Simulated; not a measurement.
# CoO: a series of runs, part 2 of 2

A sequence of runs on CoO, in the order made. Open shells can settle in several states, so each run is read by itself.

DFT PBE+U, scalar-relativistic, plane waves, PAW. Earlier steps stand in the parts before.

### Step 6. Small parallel starting moments

Contents of input.yaml:

```yaml
crystal:
  lattice:
    - [3.1976457435, 0.0, 0.0]
    - [-1.5988228718, 2.7692424462, 0.0]
    - [0.0, 0.0, 5.22870971]
  atoms:
    - { symbol: Co, position: [0.0, 0.0, 0.00347414], spin: 0.5 }
    - { symbol: Co, position: [0.3333333333, 0.6666666667, 0.50336241], spin: 0.5 }
    - { symbol: O, position: [0.0, 0.0, 0.37160885] }
    - { symbol: O, position: [0.3333333333, 0.6666666667, 0.8715556] }
basis:
  ecutwfc: 420
kpoints:
  mp_grid: { grid: [12, 12, 8] }
hamiltonian:
  xc: pbe
  hubbard: { sites: [{ species: Co, l: d, u_eff: 3.32 }] }
scf:
  occupations: { method: gaussian, width: 0.02 }
output:
  forces: true
  stress: true
  eigenvalues: true
  populations: true
  write_density: true
  write_potential: true
  elf: true
  volumetric_format: npy
magnetization:
  spin_polarized: true
```

The run is started by

```bash
> dft run input.yaml --threads 1 --pin off --max-ram 2560MiB --backend cpu --events-out ev --progress --plain --runs-dir out
```

Log:

```text
Warning: RAYON_NUM_THREADS=1 ignored (pool sized by the plan → 1); use --threads N
Co: projections on atomic orbitals take those of the free atom [Ne] 3s2 3p6 3d7 4s2, of charge +0.00 (hamiltonian.pseudopotentials.projection_atoms); the dataset's partial waves leave at most 1.4e-6 of an orbital's norm unspanned inside its sphere
O: projections on atomic orbitals take those of the free atom [He] 2s2 2p4, of charge +0.00 (hamiltonian.pseudopotentials.projection_atoms); the dataset's partial waves leave at most 1.9e-8 of an orbital's norm unspanned inside its sphere
Engine: dft, x86_64-unknown-linux-gnu
Pseudopotentials: kind: paw
Pseudopotential: Co, paw, valence charge 17, recommended cutoff 420 eV (normal), Co.paw
Pseudopotential: O, paw, valence charge 6, recommended cutoff 420 eV (normal), O.paw
Functional definition: PBE
  parameter kappa = 0.804
  parameter beta = 0.06672455060314922
  exchange = pbe_x(kappa = kappa, mu = beta*pi^2/3)
  correlation = pbe_c(beta = beta)
Crystal: 4 atoms, lattice volume = 46.301 Å³
Basis set: ecut = 420 eV, 917 PW (Γ), exchange–correlation on 48×48×72 points (8 copies of the dense FFT grid, shifted against one another)
Bands: 29, of which v1, the nominal top of the filled ones, is band 23 counted from 1 (22 counted from 0)
Symmetry: 6 space group operations
Space group: P3m1 (ITA 156), of the structure as read, at distance tolerance 3.6e-5 Å
Magnetic group: BNS 156.49 (UNI 1279), of the structure as read, at distance tolerance 3.6e-5 Å
k-points: 131 of 1152 (time reversal used)
Non-local potential: Co, projectors of the file, l = 0: 3, l = 1: 2, l = 2: 3, l = 3: 1
Non-local potential: O, projectors of the file, l = 0: 2, l = 1: 2, l = 2: 1
PAW form: soft (Blöchl's): semilocal exchange-correlation on the pseudo side does not see the compensation charge
PAW one-centre angular grid: Co, 590 points (default); XC on 64 Gauss nodes
PAW one-centre angular grid: O, 110 points (default); XC on 64 Gauss nodes
Initial density: superposition of atomic densities (chi_scale 0.1, normalization cell, long waves kept (reshape's long-wave potential 0.00 eV rms))
Starting moments: Σ|m| = 1 μB on 2 of 4 sites
Initial wavefunctions: pseudopotential atomic-orbital guess
Functional: x = pbe(κ = 0.804, μ = 0.2195149727645171), c = pbe(β = 0.06672455060314922)
SCF iter   1: F=—  HF=-11387.304638 eV  |F-HF|=—  |Δ(HF+E_count)|=         —  Δρ=2.60e-1 (↑2.17e-1 ↓2.60e-1)  dr2=8.53e1  dr2_m=2.48e-1  M=0.442 μB ∫|m|=0.449 μB  β_m=0.30  ethr=3.10e-3  ⟨swp⟩=5.0  Hψ=27350  notcnv=0
preconditioner: auto → Kerker (q_TF=auto, 2.725 Å⁻¹)  [metal: Δε(μ)=0.007 eV  Ē_g=9.583 eV  σ=0.020 eV  W_gap=0.19  n_scr=22 (ndim 8)  ℏωp=29.9 eV  f_vac=0.000  D(μ)=3.78/eV (n_scr^D=36)]
spin=Collinear: Kerker preconditioning applied to the charge; magnetization (m = ρ↑ − ρ↓) channel mixes plain (no charge-response kernel on spin).
SCF iter   2: F=—  HF=-11379.267382 eV  |F-HF|=—  |Δ(HF+E_count)|=    8.04e0  Δρ=1.27e-1 (↑5.55e-2 ↓1.27e-1)  dr2=4.89e0  dr2_m=1.40e0  M=2.041 μB ∫|m|=2.041 μB  β_m=1.00  ethr=3.10e-3  ⟨swp⟩=3.1  Hψ=19995  notcnv=0  defer=315
SCF iter   3: F=—  HF=-11378.622426 eV  |F-HF|=—  |Δ(HF+E_count)|=   6.45e-1  Δρ=6.95e-2 (↑4.26e-2 ↓6.95e-2)  dr2=9.73e-1  dr2_m=8.66e-1  M=2.995 μB ∫|m|=2.996 μB  β_m=1.00  ethr=3.10e-3  ⟨swp⟩=2.9  Hψ=16903  notcnv=0  defer=309
SCF iter   4: F=—  HF=-11379.320946 eV  |F-HF|=—  |Δ(HF+E_count)|=   6.99e-1  Δρ=5.88e-2 (↑5.88e-2 ↓2.61e-2)  dr2=1.59e0  dr2_m=3.00e-1  M=3.572 μB ∫|m|=3.572 μB  β_m=1.00  ethr=2.12e-3  ⟨swp⟩=2.9  Hψ=17830  notcnv=0  defer=320
SCF iter   5: F=—  HF=-11379.641982 eV  |F-HF|=—  |Δ(HF+E_count)|=   3.21e-1  Δρ=6.04e-2 (↑4.54e-2 ↓6.04e-2)  dr2=2.27e-1  dr2_m=1.16e0  M=4.649 μB ∫|m|=4.649 μB  β_m=1.00  ethr=2.12e-3  ⟨swp⟩=2.3  Hψ=12599  notcnv=0  defer=324
SCF iter   6: F=—  HF=-11380.439758 eV  |F-HF|=—  |Δ(HF+E_count)|=   7.98e-1  Δρ=6.76e-2 (↑3.70e-2 ↓6.76e-2)  dr2=9.41e-1  dr2_m=1.02e0  M=5.798 μB ∫|m|=5.799 μB  β_m=1.00  ethr=4.94e-4  ⟨swp⟩=2.4  Hψ=13467  notcnv=0  defer=327
SCF iter   7: F=—  HF=-11381.249913 eV  |F-HF|=—  |Δ(HF+E_count)|=   8.10e-1  Δρ=3.33e-2 (↑1.52e-2 ↓3.33e-2)  dr2=8.65e-1  dr2_m=5.52e-2  M=6.000 μB ∫|m|=6.003 μB  β_m=1.00  ethr=4.94e-4  ⟨swp⟩=2.4  Hψ=12310  notcnv=0  defer=324
SCF iter   8: F=—  HF=-11381.907549 eV  |F-HF|=—  |Δ(HF+E_count)|=   6.58e-1  Δρ=7.63e-3 (↑5.65e-3 ↓7.63e-3)  dr2=5.45e-2  dr2_m=1.85e-3  M=6.000 μB ∫|m|=6.005 μB  β_m=0.30  ethr=4.94e-4  ⟨swp⟩=2.3  Hψ=14486  notcnv=0  defer=293
Mixer restart at iter 8: flushing history
spin-set hold released at iteration 8 (site moments contracting): the magnetisation degrees of freedom join the quasi-Newton model from the next iteration; the mixer history was flushed
SCF iter   9: F=—  HF=-11382.402038 eV  |F-HF|=—  |Δ(HF+E_count)|=   4.94e-1  Δρ=5.86e-3 (↑5.86e-3 ↓4.84e-3)  dr2=1.66e-2  dr2_m=5.16e-3  M=6.000 μB ∫|m|=6.005 μB  β_m=0.65  ethr=1.18e-4  ⟨swp⟩=2.2  Hψ=15412  notcnv=0  defer=285
[... 5 lines left out ...]
SCF iter  15: F=—  HF=-11382.992236 eV  |F-HF|=—  |Δ(HF+E_count)|=   3.72e-5  Δρ=1.47e-4 (↑8.97e-5 ↓1.47e-4)  dr2=1.07e-5  dr2_m=9.39e-7  M=6.000 μB ∫|m|=6.008 μB  β_m=0.97  ethr=6.70e-8  ⟨swp⟩=2.0  Hψ=13217  notcnv=0  defer=276
SCF iter  16: F=—  HF=-11382.992240 eV  |F-HF|=—  |Δ(HF+E_count)|=   4.66e-6  Δρ=1.29e-4 (↑9.49e-5 ↓1.29e-4)  dr2=1.14e-5  dr2_m=3.73e-7  M=6.000 μB ∫|m|=6.008 μB  β_m=0.89  ethr=2.33e-8  ⟨swp⟩=2.0  Hψ=13348  notcnv=0  defer=276
SCF iter  17: F=—  HF=-11382.992239 eV  |F-HF|=—  |Δ(HF+E_count)|=   1.65e-6  Δρ=2.59e-5 (↑1.46e-5 ↓2.59e-5)  dr2=4.16e-7  dr2_m=4.21e-8  M=6.000 μB ∫|m|=6.008 μB  β_m=0.90  ethr=2.33e-8  ⟨swp⟩=2.4  Hψ=12063  notcnv=0  defer=276
SCF iter  18: F=—  HF=-11382.992239 eV  |F-HF|=—  |Δ(HF+E_count)|=   2.35e-7  Δρ=1.68e-5 (↑1.18e-5 ↓1.68e-5)  dr2=2.59e-7  dr2_m=7.89e-9  M=6.000 μB ∫|m|=6.008 μB  β_m=0.95  ethr=9.04e-10  ⟨swp⟩=2.1  Hψ=13147  notcnv=0  defer=276
SCF iter  19: F=-11382.992239 eV  HF=-11382.992239 eV  |F-HF|=2.56e-8  |Δ(HF+E_count)|=   4.48e-8  Δρ=7.72e-6 (↑6.70e-6 ↓7.72e-6)  dr2=8.26e-8  dr2_m=1.02e-9  M=6.000 μB ∫|m|=6.008 μB  ethr=2.17e-10  ⟨swp⟩=9.3  Hψ=50544  notcnv=0
SCF 1 converged in 19 iterations: F = -11382.992239 eV  dr2 = 8.26e-8
Symmetry: 3 space group operations
k-points: 202 of 1152 (time reversal used)
Initial density: read from a saved state, or passed on in memory by an earlier SCF of this step, an earlier step, the calling program or the single point that the run made first
Starting moments: Σ|m| = 1 μB on 2 of 4 sites; this step starts from the density that it was given
Initial wavefunctions: those read from a saved state, or passed on in memory by an earlier step or the calling program
iter 1 solved again at ethr=1.80e-10 eV; its pass at ethr=2.17e-6 eV (dr2=8.26e-8 eV) is discarded
SCF iter   1: F=—  HF=-11382.992239 eV  |F-HF|=—  |Δ(HF+E_count)|=         —  Δρ=7.72e-6 (↑6.70e-6 ↓7.72e-6)  dr2=8.26e-8  dr2_m=1.02e-9  M=6.000 μB ∫|m|=6.008 μB  ethr=1.80e-10  ⟨swp⟩=1.0  Hψ=55193  notcnv=0
preconditioner: auto → Resta (q_TF=auto, 2.725 Å⁻¹)  ε∞=9.0  [insulator: Δε(μ)=0.526 eV  Ē_g=10.589 eV  σ=0.020 eV  W_gap=1.00  n_scr=22 (ndim 8)  ℏωp=29.9 eV  f_vac=0.057  D(μ)=0.00/eV (n_scr^D=0)  ε∞_Penn≈9.0]
spin=Collinear: Resta preconditioning applied to the charge; magnetization (m = ρ↑ − ρ↓) channel mixes plain (no charge-response kernel on spin).
SCF iter   2: F=—  HF=-11382.983784 eV  |F-HF|=—  |Δ(HF+E_count)|=   8.45e-3  Δρ=1.41e-3 (↑6.05e-4 ↓1.41e-3)  dr2=9.32e-4  dr2_m=9.54e-5  M=6.000 μB ∫|m|=6.008 μB  ethr=2.17e-6  ⟨swp⟩=1.0  Hψ=49677  notcnv=0
SCF iter   3: F=—  HF=-11382.992236 eV  |F-HF|=—  |Δ(HF+E_count)|=   8.45e-3  Δρ=4.28e-5 (↑1.49e-5 ↓4.28e-5)  dr2=9.12e-7  dr2_m=1.09e-7  M=6.000 μB ∫|m|=6.008 μB  ethr=2.17e-6  ⟨swp⟩=1.0  Hψ=25877  notcnv=0
SCF iter   4: F=-11382.992239 eV  HF=-11382.992239 eV  |F-HF|=5.42e-10  |Δ(HF+E_count)|=   3.14e-6  Δρ=8.66e-7 (↑8.66e-7 ↓8.00e-7)  dr2=7.31e-10  dr2_m=2.34e-11  M=6.000 μB ∫|m|=6.008 μB  ethr=2.17e-10  ⟨swp⟩=1.0  Hψ=25048  notcnv=0
SCF 2 converged in 4 iterations: F = -11382.992239 eV  dr2 = 7.31e-10
an SCF along what the orbitals of the run's state read of its open shells (or to have them read: on a GPU, or by another smearing), with 3 of the crystal's symmetry operations given up (202 k-points in place of 131), reached no lower state that the run goes on to. This is no proof of a minimum
WARN: an SCF from antiferromagnetic starting moments (-2.61, 2.61, 0.00, 0.00 Bohr magnetons, atom by atom) was not made, by what the run has read of turns of its moments that order reads lower: the deck asks for what bars it, or types moments that do (magnetization.spin_polarized, in the input reference, names some of the keys), or the run goes by scf.lower_state_search: light, the default, which as a rule tries one only behind a close that has lost an order of both signs, or on which an open d or half-filled 4f shell of a PAW file has lost a moment that was set nearer to Hund's than to what is left; or, under a Hubbard U, one that names an f shell that the input leaves bare beside given moments, or a larger moment for a shell of low spin that is given one. standard, with a start from the atoms, tries one behind each close (in a relaxation, ahead of its steps or at their end). To set out from that order, type those moments (crystal.atoms[].spin; where shells were raised to Hund's moment, beside crystal.symmetry.detect: false) under scf.lower_state_search: light. The bands of the close that named these starting moments, or of the one ahead of a search that led to it (under cold or Methfessel-Paxton smearing those of the Gaussian ahead of it) read a cost of -125.53 meV for the turn to them, carried on from a small turn (-125.53 by the pairs of d shells alone)
SCF converged after 19 iterations
Magnetization: 6.0000 μB (26.0000 up, 20.0000 down)
Absolute magnetization: 6.0048 μB (∫|ρ↑−ρ↓|, with the PAW one-centre terms)
Spin contamination: 0.0081 ħ² per cell (⟨S²⟩ above its minimum at these occupations)
Per-site moments (μB) at R_I (Å): [(2.428414210951075, 0.7940086822655766), (2.428602887669506, 0.7941348144299109), (0.20870111789122883, 0.7940086822655766), (0.2087940078672466, 0.7941348144299109)]
Free energy (F): -11382.992239 eV
Harris-Foulkes:  -11382.992239 eV  (|F-HF|=2.56e-8)
Internal energy: -11382.992239 eV  (E = F + TS)
E sigma→0 (E₀):  -11382.992239 eV
Fermi energy:    10.816064 eV
--- Per-component energies (eV) ---
  E_band       = -762.089716
  E_kinetic    = 1238.453471
  E_local      = -7798.989266  (includes V_loc(G=0)·N_el)
  E_nonlocal   = 1027.619796
  E_hartree    = 3219.243345
  E_xc         = -457.944928
  E_vxc        = -588.369775  (∫ρ·V_xc dr)
  E_hubbard    = 1.242916  (on-site DFT+U / exact-exchange correction)
  E_vhub       = -21.769325  (the Hubbard potential's part of the band-sum identity)
  E_paw        = -3354.306025  (= ΣΔE_a)
  E_vpaw       = -1057.521814  (= ΣTr[D̂ρ^β])
  E_aug_tail   = 0.005251  (compensation charges beyond the density's cutoff)
  E_ewald      = -5258.316798
  E_smearing   = -0.000000  (= −TS)
  E_closure    = -0.000000  (closes the sum)
  Σ components = -11382.992239   (vs F -11382.992239, Δ=0.00e0)
--- Forces (eV/Å), atoms counted from 1 ---
  atom   1  Co     0.00000000    -0.00000000    -0.49466995
  atom   2  Co     0.00000000    -0.00000000    -0.48424208
  atom   3  O     -0.00000000     0.00000000     0.48857103
  atom   4  O     -0.00000000     0.00000000     0.49048178
  max |Σ_I F_I| component: 1.41e-4 eV/Å
--- Stress (GPa, compression-positive) ---
       10.491447      -0.000000      -0.000000
       -0.000000      10.491447       0.000000
       -0.000000       0.000000      13.784567
  P = ⅓ Tr σ = 11.5892 GPa (115.892 kbar)
--- Band table (eV; the first three rows and the last of 262) ---
  k-point 0 ↑: bands = ["-85.8762", "-85.8751", "-49.2171", "-49.1973", "-49.1330", "-49.1330", "-49.1297", "-49.1297", "-8.6233", "-8.0191", "3.8366", "3.9995", "3.9995", "4.0534", "4.4439", "4.4439", "6.5744", "6.8388", "6.8388", "7.0692", "7.0692", "9.6395", "9.6395", "10.4568", "10.5528", "10.5528", "11.0788", "16.3394", "18.0670"]
  k-point 1 ↑: bands = ["-85.8762", "-85.8752", "-49.2163", "-49.1980", "-49.1328", "-49.1328", "-49.1299", "-49.1299", "-8.5999", "-8.0416", "3.8028", "3.9645", "4.0112", "4.0112", "4.4202", "4.4202", "6.7760", "6.8546", "6.8546", "7.0711", "7.0711", "9.6702", "9.6702", "10.1477", "10.5159", "10.5159", "11.4523", "15.9932", "18.4036"]
  k-point 2 ↑: bands = ["-85.8760", "-85.8752", "-49.2142", "-49.2002", "-49.1325", "-49.1325", "-49.1302", "-49.1302", "-8.5334", "-8.1057", "3.7202", "3.7887", "4.0465", "4.0465", "4.3569", "4.3569", "6.8975", "6.8975", "7.0698", "7.0698", "7.2735", "9.6647", "9.7613", "9.7613", "10.4119", "10.4119", "12.1040", "15.2911", "19.0943"]
  k-point 130 ↓: bands = ["-82.7022", "-82.7019", "-46.0685", "-46.0684", "-46.0566", "-46.0563", "-46.0542", "-46.0540", "-7.3580", "-7.3543", "5.0030", "5.0034", "5.3642", "5.3671", "7.0029", "7.0038", "9.2907", "9.2913", "9.3922", "9.3936", "12.1893", "12.1902", "13.0912", "13.0918", "13.7115", "13.7128", "19.2933", "19.2967", "19.6854"]
Occupation matrices written to <dir>
--- Löwdin populations: 4 sites ---
  site symbol       q [e]    m [muB]
     0     Co     15.8225     2.6360
     1     Co     15.8224     2.6360
     2      O      7.0396     0.3270
     3      O      7.0395     0.3270
  spilling = 0.006001 (of n_electrons = 46.000000)
```

Caution: the run may have ended on a state that is not the lowest.

It took 2.6 min on 1 thread of Intel Xeon at 2.70GHz, shared host; peak memory 1.7 GiB.

Density in a lattice plane of the grid's cell (edges 3.20 and 5.23 Å, at 0.667 of the third edge), which holds Co and O.

Values in e/Å³, 12 rows by 8 columns:
```
 0.36  1.20  4.80  5.79  2.10  0.47  0.31  0.35
 0.27  1.19  5.04  6.11  2.16  0.41  0.16  0.15
 0.14  0.48  1.41  1.73  0.73  0.21  0.08  0.07
 0.11  0.29  0.66  0.75  0.40  0.15  0.07  0.06
 0.18  1.11  7.67 11.01  2.38  0.29  0.11  0.10
 0.30  2.18 24.98 40.95  5.39  0.48  0.24  0.23
 0.36  1.06  6.30  9.05  2.04  0.40  0.38  0.41
 0.28  0.25  0.39  0.45  0.28  0.24  0.35  0.39
 0.15  0.10  0.09  0.09  0.09  0.12  0.18  0.20
 0.11  0.08  0.07  0.07  0.07  0.10  0.13  0.14
 0.19  0.16  0.19  0.20  0.17  0.17  0.23  0.25
 0.33  0.47  1.03  1.20  0.62  0.31  0.39  0.47
```
Columns run along the first of these edges and rows up along the second, over one cell in 8 and 12 even steps from the bottom left corner. Atoms in the plane (fractional): Co at (0.33, 0.50), O at (0.33, 0.87).

ELF in the same plane.

Ten even steps from ' ' (0.04) to '@' (0.97):
```
..==##%%####%%%%++::  ......
::++%%##++==**%%##--........
::**%%##==--**%%##==..  ....
::++##%%######%%**--..      
..--**##%%%%##**==::        
  ..::::----::::....        
    ..............          
  ..::--++++==::..          
  ..--##@@@@%%==..    ......
  ..--##@@@@%%++..  ..::::::
....--**%%@@##==....::====--
::....--==++==::....--++++==
--..............  ::==++++==
::..            ..::--======
..                ..::----::
                    ........
                            
      ..........            
  ..::==++++==--..          
  ::++########**--..  ....  
```
Columns run along the first of these edges and rows up along the second, over one cell in 14 and 20 even steps from the bottom left corner. Atoms in the plane (fractional): Co at (0.33, 0.50), O at (0.33, 0.87).

Both are smooth fields of the valence electrons: close to the nuclei they are not physical.

Spin density (up less down) in a lattice plane of the grid's cell (edges 3.20 and 5.23 Å, at 0.667 of the third edge), which holds Co and O.

Ten even steps from ' ' (0.00 e/Å³) to '@' (7.89 e/Å³):
```
                            
                            
                            
                            
                            
                            
                            
        ....                
      ..++**::              
      --%%@@==..            
      ..==++::              
        ....                
                            
                            
                            
                            
                            
                            
                            
                            
```
Columns run along the first of these edges and rows up along the second, over one cell in 14 and 20 even steps from the bottom left corner. Atoms in the plane (fractional): Co at (0.33, 0.50), O at (0.33, 0.87).

The highest ELF values outside the cores: 0.85 in the shell around O, 0.6 Å from O.

### Step 7. Single point

Contents of input.yaml:

```yaml
crystal:
  lattice:
    - [3.1976457435, 0.0, 0.0]
    - [-1.5988228718, 2.7692424462, 0.0]
    - [0.0, 0.0, 5.22870971]
  atoms:
    - { symbol: Co, position: [0.0, 0.0, 0.00347414], spin: 3.0 }
    - { symbol: Co, position: [0.33333333, 0.66666667, 0.50336241], spin: 3.0 }
    - { symbol: O, position: [0.0, 0.0, 0.37160885] }
    - { symbol: O, position: [0.33333333, 0.66666667, 0.8715556] }
basis:
  ecutwfc: 420
kpoints:
  mp_grid: { grid: [6, 6, 4] }
hamiltonian:
  xc: pbe
  hubbard: { sites: [{ species: Co, l: d, u_eff: 3.32 }] }
scf:
  occupations: { method: gaussian, width: 0.1 }
output:
  forces: true
  stress: true
  eigenvalues: true
  populations: true
magnetization:
  spin_polarized: true
```

The run is started by

```bash
> dft run input.yaml --threads 1 --pin off --max-ram 2560MiB --backend cpu --events-out ev --progress --plain --runs-dir out
```

Log, shortened:

```text
Warning: RAYON_NUM_THREADS=1 ignored (pool sized by the plan → 1); use --threads N
Co: projections on atomic orbitals take those of the free atom [Ne] 3s2 3p6 3d7 4s2, of charge +0.00 (hamiltonian.pseudopotentials.projection_atoms); the dataset's partial waves leave at most 1.4e-6 of an orbital's norm unspanned inside its sphere
O: projections on atomic orbitals take those of the free atom [He] 2s2 2p4, of charge +0.00 (hamiltonian.pseudopotentials.projection_atoms); the dataset's partial waves leave at most 1.9e-8 of an orbital's norm unspanned inside its sphere
[...]
Pseudopotentials: kind: paw
Pseudopotential: Co, paw, valence charge 17, recommended cutoff 420 eV (normal), Co.paw
Pseudopotential: O, paw, valence charge 6, recommended cutoff 420 eV (normal), O.paw
Functional definition: PBE
[...]
Crystal: 4 atoms, lattice volume = 46.301 Å³
Basis set: ecut = 420 eV, 917 PW (Γ), exchange–correlation on 48×48×72 points (8 copies of the dense FFT grid, shifted against one another)
[...]
WARN: an SCF from antiferromagnetic starting moments (-3.00, 3.00, 0.00, 0.00 Bohr magnetons, atom by atom) was not made, by what the run has read of turns of its moments that order reads lower: the deck asks for what bars it, or types moments that do (magnetization.spin_polarized, in the [...]
Per-site moments (μB) at R_I (Å): [(2.4284924446012415, 0.7940086822655766), (2.4286892437927095, 0.7941348144299109), (0.2091380170806049, 0.7940086822655766), (0.20923143763920488, 0.7941348144299109)]
Free energy (F): -11382.991107 eV
[...]
E sigma→0 (E₀):  -11382.991106 eV
Entropy (-TS):   -0.000001 eV (-0.000 meV/atom)
Fermi energy:    10.822829 eV
[...]
--- Forces (eV/Å), atoms counted from 1 ---
  atom   1  Co     0.00000000    -0.00000000    -0.49360492
  atom   2  Co     0.00000000    -0.00000000    -0.48313970
  atom   3  O     -0.00000000     0.00000000     0.48732585
  atom   4  O     -0.00000000     0.00000000     0.48929497
[...]
--- Stress (GPa, compression-positive) ---
       10.500624      -0.000000      -0.000000
       -0.000000      10.500624       0.000000
       -0.000000       0.000000      13.768641
  P = ⅓ Tr σ = 11.5900 GPa (115.900 kbar)
--- Band table (eV; the first three rows and the last of 48) ---
[...]
Occupation matrices written to <dir>
--- Löwdin populations: 4 sites ---
  site symbol       q [e]    m [muB]
     0     Co     15.8223     2.6357
     1     Co     15.8222     2.6356
     2      O      7.0397     0.3274
     3      O      7.0397     0.3274
  spilling = 0.006002 (of n_electrons = 46.000000)
```

Caution: the run may have ended on a state that is not the lowest.

Wall time 25 s (1 thread of Intel Xeon at 2.70GHz, shared host); peak memory 0.54 GiB.

### Step 8. The runs at a glance

The summary covers parts 1 to 2.

| step | level | volume (Å³/atom) | pressure (GPa) | gap on the mesh (eV) | largest spin moment (μB) | time |
| --- | --- | --- | --- | --- | --- | --- |
| 2 | PBE+U, scalar-relativistic | 11.575 | -11.8 | metal | 0 | 2.1 min |
| 3 | PBE+U, scalar-relativistic | 11.575 | 11.6 | 0.53 | 2.43 | 2.1 min |
| 4 | PBE+U, scalar-relativistic | 11.575 | 11.6 | 0.53 | 2.43 | 2.2 min |
| 5 | PBE+U, scalar-relativistic | 11.575 | 10.6 | 1.02 | 2.40 | 2.6 min |
| 6 | PBE+U, scalar-relativistic | 11.575 | 11.6 | 0.53 | 2.43 | 2.6 min |
| 7 | PBE+U, scalar-relativistic | 11.575 | 11.6 | 0.53 | 2.43 | 25 s |

Each row holds for the state that its run reached, which need not be the ground state, so the rows aren't joined into a trend here.
